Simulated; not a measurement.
# GaPNH (triplet): one geometry, many settings at distance Ga1–N2 = 1.621 Å

What do other methods and options give for GaPNH (triplet) at this geometry, and how long do they take?

Computed with an electronic-structure code, Gaussian basis. Level: the settings change from run to run.

31 further runs of the same task are left out: 6 for a known fault of the program, 1 for a mislabelled method, 21 that didn't finish, 3 set aside as unsound or not needed.

### 1 The system

The geometry derives from a PBE0/def2-TZVP stationary point (not a proven minimum). One bond is set to the value named and the two fragments are kept rigid. No spin-orbit coupling is included. The filled d shell of Ga may be among the frozen orbitals whatever the setting's name suggests; the logs give the count.

4 atoms, charge 0, spin multiplicity 3.

Atoms are counted from 1 here; the program's logs count them from 0.

Bond lengths: Ga1–N2 1.621 Å, Ga1–H4 1.580 Å, N2–P3 1.530 Å. Angles: N2–Ga1–H4 120.1°, Ga1–N2–P3 169.0°.

### 2 HF/cc-pVDZ

The input, in.yaml:

```yaml
crystal:
  periodic: [false, false, false]
  atoms:
    - {symbol: Ga, position_ang: [-0.000002, -0.369548, 0.954297]}
    - {symbol: N, position_ang: [-0.000045, -0.201072, -0.657924]}
    - {symbol: P, position_ang: [0.000012, -0.336559, -2.181666]}
    - {symbol: H, position_ang: [0.000034, 0.907179, 1.885293]}
basis:
  gaussian: {orbitals: cc-pVDZ}
magnetization: {spin_polarized: true, initial_magnetization: 2}
hamiltonian: {xc: hf}
accuracy: high
output: {orbitals: {seedname: orbitals}}
```

Run with:

```bash
> dft run in.yaml --threads 1 --pin off --events-out ev --progress --plain --max-ram 2393MiB
```

The program printed:

```text
Functional definition: HF
  name "HF"
  cite "Fock, Z. Phys. 61, 126 (1930) doi:10.1007/BF01340294"
  parent pbe
  exchange = exact_x
  correlation = 0
1333 factors; integrals over basis functions are off by at most 4.4e-9 eV
mean field evaluation 1: about -63096.8963 eV, gradient 2.4e1 eV
mean field evaluation 2: about -63096.9147 eV, gradient 2.4e1 eV
mean field evaluation 4: about -63100.2732 eV, gradient 3.5e0 eV
mean field evaluation 8: about -63100.7837 eV, gradient 4.7e-1 eV
mean field evaluation 16: about -63100.8128 eV, gradient 5.1e-8 eV
mean field evaluation 32: about -63099.7780 eV, gradient 4.6e0 eV
mean field evaluation 64: about -63100.2061 eV, gradient 5.9e-3 eV
mean field evaluation 96: about -63100.8082 eV, gradient 2.3e-1 eV
mean field -63100.81280703 eV, -2318.9120993914 hartree, gradient 2.9e-8 eV, S^2 2.261929; 2 other end points of the search recorded, 0 dependent functions left out
reference -63100.81280703 eV, -2318.9120993914 hartree; 28, 26 occupied and 36, 38 virtual orbitals, 1333 factors
Total energy: -63100.81280703 eV, -2318.9120993914 hartree
```

Run time: 4.2 s. Hardware: 1 thread of Arm Neoverse V2, shared host.

From the report: ⟨S²⟩ of the determinant 2.262 (pure triplet: 2.00).

### 3 MRCISD+Q(6,4)/STO-3G

The input, in.yaml:

```yaml
crystal:
  periodic: [false, false, false]
  atoms:
    - {symbol: Ga, position_ang: [-0.000002, -0.369548, 0.954297]}
    - {symbol: N, position_ang: [-0.000045, -0.201072, -0.657924]}
    - {symbol: P, position_ang: [0.000012, -0.336559, -2.181666]}
    - {symbol: H, position_ang: [0.000034, 0.907179, 1.885293]}
basis:
  gaussian: {orbitals: STO-3G}
magnetization: {spin_polarized: false, initial_magnetization: 2}
correlation: {method: fic_mrcisd_q, electrons: outside_noble_gas, active_space: {window: {electrons: 6, orbitals: 4}, states: [{multiplicity: 3, weights: [1, 0.5]}]}}
```

Same command.

The program printed:

```text
Functional definition: HF
  name "HF"
  cite "Fock, Z. Phys. 61, 126 (1930) doi:10.1007/BF01340294"
  parent pbe
  exchange = exact_x
  correlation = 0
501 factors; integrals over basis functions are off by at most 3.6e-8 eV
mean field evaluation 1: about -62369.4456 eV, gradient 1.8e1 eV
mean field evaluation 2: about -62369.4964 eV, gradient 1.8e1 eV
mean field evaluation 4: about -62371.0646 eV, gradient 3.0e0 eV
mean field evaluation 8: about -62371.0248 eV, gradient 3.3e0 eV
mean field evaluation 16: about -62373.1441 eV, gradient 1.7e-1 eV
mean field evaluation 32: about -62373.1529 eV, gradient 2.1e-2 eV
mean field evaluation 64: about -62372.1913 eV, gradient 3.7e0 eV
mean field evaluation 96: about -62371.1183 eV, gradient 4.2e0 eV
mean field evaluation 128: about -62371.1965 eV, gradient 2.4e0 eV
mean field -62373.15303347 eV, -2292.1710959384 hartree, gradient 2.1e-6 eV, S^2 2.000000; 13 other end points of the search recorded, 0 dependent functions left out
reference -62373.15303347 eV, -2292.1710959384 hartree; 28, 26 occupied and 5, 7 virtual orbitals, 501 factors
state -62373.15194761 eV, -2292.1710560339 hartree
state -62373.11651263 eV, -2292.1697538225 hartree
contracted CI cycle   1: correlation 0.00000000 eV, 0.0000000000 hartree, residual 1.33e1 eV
contracted CI cycle   2: correlation -3.63773071 eV, -0.1336841377 hartree, residual 3.20e0 eV
contracted CI cycle   3: correlation -3.97752067 eV, -0.1461711884 hartree, residual 1.07e0 eV
contracted CI cycle   4: correlation -4.02354796 eV, -0.1478626602 hartree, residual 4.35e-1 eV
contracted CI cycle   5: correlation -4.03112927 eV, -0.1481412684 hartree, residual 1.70e-1 eV
contracted CI cycle   6: correlation -4.03219447 eV, -0.1481804138 hartree, residual 6.79e-2 eV
contracted CI cycle   7: correlation -4.03237313 eV, -0.1481869793 hartree, residual 2.63e-2 eV
contracted CI cycle   8: correlation -4.03239759 eV, -0.1481878782 hartree, residual 1.00e-2 eV
contracted CI cycle   9: correlation -4.03240092 eV, -0.1481880004 hartree, residual 3.41e-3 eV
contracted CI cycle  10: correlation -4.03240135 eV, -0.1481880165 hartree, residual 1.32e-3 eV
state -62373.15194761 eV, -2292.1710560339 hartree; corrected -62377.75656736 eV, -2292.3402726884 hartree
contracted CI cycle   1: correlation 0.00000000 eV, 0.0000000000 hartree, residual 1.33e1 eV
contracted CI cycle   2: correlation -3.64608273 eV, -0.1339910690 hartree, residual 3.22e0 eV
contracted CI cycle   3: correlation -3.98853005 eV, -0.1465757758 hartree, residual 1.09e0 eV
contracted CI cycle   4: correlation -4.03531863 eV, -0.1482952243 hartree, residual 4.30e-1 eV
contracted CI cycle   5: correlation -4.04256257 eV, -0.1485614343 hartree, residual 1.62e-1 eV
contracted CI cycle   6: correlation -4.04352939 eV, -0.1485969644 hartree, residual 6.43e-2 eV
contracted CI cycle   7: correlation -4.04369101 eV, -0.1486029036 hartree, residual 2.51e-2 eV
contracted CI cycle   8: correlation -4.04371345 eV, -0.1486037285 hartree, residual 9.72e-3 eV
contracted CI cycle   9: correlation -4.04371646 eV, -0.1486038389 hartree, residual 3.54e-3 eV
contracted CI cycle  10: correlation -4.04371690 eV, -0.1486038551 hartree, residual 1.39e-3 eV
state -62373.11651263 eV, -2292.1697538225 hartree; corrected -62377.73855621 eV, -2292.3396107911 hartree
WARN: 1 active orbitals are nearly empty or full. The corrections depend on them more than the energy does, and are more stable in an active space without them
Total energy: -62377.75056364 eV, -2292.3400520560 hartree
```

Run time: 6 s. Hardware: 1 thread of Arm Neoverse V2, shared host.

From the report: 16 determinants; active occupations (of the averaged states) 2.00, 1.67, 1.33, 1.00. 

### 4 BCCD(T) on UHF/def2-SVP

The input, in.yaml:

```yaml
crystal:
  periodic: [false, false, false]
  atoms:
    - {symbol: Ga, position_ang: [-0.000002, -0.369548, 0.954297]}
    - {symbol: N, position_ang: [-0.000045, -0.201072, -0.657924]}
    - {symbol: P, position_ang: [0.000012, -0.336559, -2.181666]}
    - {symbol: H, position_ang: [0.000034, 0.907179, 1.885293]}
basis:
  gaussian: {orbitals: def2-SVP}
magnetization: {spin_polarized: true, initial_magnetization: 2}
correlation: {method: bccd_t, electrons: outside_noble_gas}
output: {forces: true}
```

Launched as before.

The program printed, shortened:

```text
Functional definition: HF
  name "HF"
  cite "Fock, Z. Phys. 61, 126 (1930) doi:10.1007/BF01340294"
  parent pbe
[...]
672 factors; integrals over basis functions are off by at most 1.3e-3 eV
[...]
mean field -63090.84422851 eV, -2318.5457608875 hartree, gradient 5.5e-6 eV, S^2 2.262407; 10 other end points of the search recorded, 0 dependent functions left out
determinant -63090.84422851 eV, -2318.5457608875 hartree, with singles and doubles -63099.61755482 eV, -2318.8681746827 hartree
determinant -63090.24330497 eV, -2318.5236773547 hartree, with singles and doubles -63098.93717599 eV, -2318.8431712217 hartree
determinant -63087.83194413 eV, -2318.4350614784 hartree, with singles and doubles -63095.34702440 eV, -2318.7112355845 hartree
determinant -63087.65602685 eV, -2318.4285966378 hartree, with singles and doubles -63096.48489464 eV, -2318.7530515443 hartree
[...]
20 core orbitals not correlated: weight in the atoms' cores, before any rotation towards them, 0.761 or more for the frozen orbitals, at most 0.224 for the correlated occupied ones
reference -63090.84422851 eV, -2318.5457608875 hartree; 8, 6 occupied and 41, 43 virtual orbitals, 672 factors
second order -7.74769106 eV of doubles, -0.00000000 eV of singles
cycle   1  -8.71775483 eV  change    5.6e-2 eV  update   2.7e-2
[...]
cycle  18  -8.73541200 eV  change   -1.1e-7 eV  update   2.4e-7
perturbative correction -0.42560648 eV, -0.0156407496 hartree
[...]
Total energy: -63100.00524698 eV, -2318.8824221069 hartree
Atom 0 at    -0.000002    -0.369548     0.954297 Å, force     0.000166    -0.585586     7.886568 eV/Å
Atom 1 at    -0.000045    -0.201072    -0.657924 Å, force    -0.000185     0.726000    -5.846865 eV/Å
Atom 2 at     0.000012    -0.336559    -2.181666 Å, force     0.000022    -0.125761    -2.250852 eV/Å
Atom 3 at     0.000034     0.907179     1.885293 Å, force    -0.000003    -0.014653     0.211150 eV/Å
Dipole moment:     0.000016    -0.082352    -0.151430 e Å
```

Wall time 22 s (1 thread of Arm Neoverse V2, shared host); peak memory 0.35 GiB.

From the report: ⟨S²⟩ of the determinant 2.262 (pure triplet: 2.00); correlation -9.1610 eV; largest double amplitude 0.06.

### 5 CCSDT(Q)/B on ROHF/STO-3G

Edit in.yaml of step 4 so:

```diff
@@ -8,5 +8,4 @@
 basis:
-  gaussian: {orbitals: def2-SVP}
-magnetization: {spin_polarized: true, initial_magnetization: 2}
-correlation: {method: bccd_t, electrons: outside_noble_gas}
-output: {forces: true}
+  gaussian: {orbitals: STO-3G}
+magnetization: {spin_polarized: false, initial_magnetization: 2}
+correlation: {method: ccsdt_q_b, electrons: valence}
```

Same command.

The program printed, shortened:

```text
Functional definition: HF
  name "HF"
  cite "Fock, Z. Phys. 61, 126 (1930) doi:10.1007/BF01340294"
  parent pbe
[...]
501 factors; integrals over basis functions are off by at most 3.6e-8 eV
[...]
mean field -62373.15303347 eV, -2292.1710959384 hartree, gradient 2.0e-8 eV, S^2 2.000000; 23 other end points of the search recorded, 0 dependent functions left out
[...]
determinant -62373.15303347 eV, -2292.1710959384 hartree, with singles and doubles -62378.19294468 eV, -2292.3563092593 hartree
determinant -62373.12076123 eV, -2292.1699099556 hartree, with singles and doubles -62378.19791178 eV, -2292.3564917968 hartree
determinant -62373.05846385 eV, -2292.1676205689 hartree, with singles and doubles -62378.19034446 eV, -2292.3562137028 hartree
determinant -62372.91501128 eV, -2292.1623487843 hartree, with singles and doubles -62378.04070895 eV, -2292.3507146994 hartree
[...]
determinant -62373.05846385 eV, -2292.1676205689 hartree, with singles and doubles -62378.19586390 eV, -2292.3564165385 hartree
determinant -62372.91501128 eV, -2292.1623487843 hartree, with singles and doubles -62378.04513584 eV, -2292.3508773844 hartree
determinant -62372.87956984 eV, -2292.1610463355 hartree, with singles and doubles -62378.14672290 eV, -2292.3546106402 hartree
[...]
unrestricted determinant -62373.97442578 eV, -2292.2012815490 hartree, S^2 2.7078
15 core orbitals not correlated: weight in the atoms' cores, before any rotation towards them, 0.999 or more for the frozen orbitals, at most 0.001 for the correlated occupied ones
reference -62373.15303347 eV, -2292.1710959384 hartree; 13, 11 occupied and 5, 7 virtual orbitals, 501 factors
second order -4.34663828 eV of doubles, -0.03629946 eV of singles
cycle   1  -4.33097082 eV  change    5.5e-2 eV  update   1.6e-1
[...]
cycle 107  -5.33498672 eV  change    1.1e-7 eV  update   4.7e-7
perturbative correction -0.03471885 eV, -0.0012758942 hartree
Total energy: -62378.52273904 eV, -2292.3684289783 hartree
```

Wall time 33 s (1 thread of Arm Neoverse V2, shared host); peak memory 0.3 GiB.

From the report: correlation -5.3697 eV; T1 0.101; largest double amplitude 0.13.

### 6 HF/6-31G

Edit in.yaml of step 5 so:

```diff
@@ -8,4 +8,6 @@
 basis:
-  gaussian: {orbitals: STO-3G}
+  gaussian: {orbitals: 6-31G}
 magnetization: {spin_polarized: false, initial_magnetization: 2}
-correlation: {method: ccsdt_q_b, electrons: valence}
+hamiltonian: {xc: hf}
+scf: {lower_state_search: full}
+output: {orbitals: {seedname: orbitals}}
```

Same command.

The program printed, shortened:

```text
Functional definition: HF
  name "HF"
  cite "Fock, Z. Phys. 61, 126 (1930) doi:10.1007/BF01340294"
  parent pbe
[...]
559 factors; integrals over basis functions are off by at most 5.9e-4 eV
[...]
mean field -63090.45355079 eV, -2318.5314037462 hartree, gradient 2.0e-5 eV, S^2 2.000000; 10 other end points of the search recorded, 0 dependent functions left out
reference -63090.45355079 eV, -2318.5314037462 hartree; 28, 26 occupied and 25, 27 virtual orbitals, 559 factors
Total energy: -63090.45355079 eV, -2318.5314037462 hartree
```

Wall time 3.2 s (1 thread of Arm Neoverse V2, shared host).

[end of part 1 of 2]
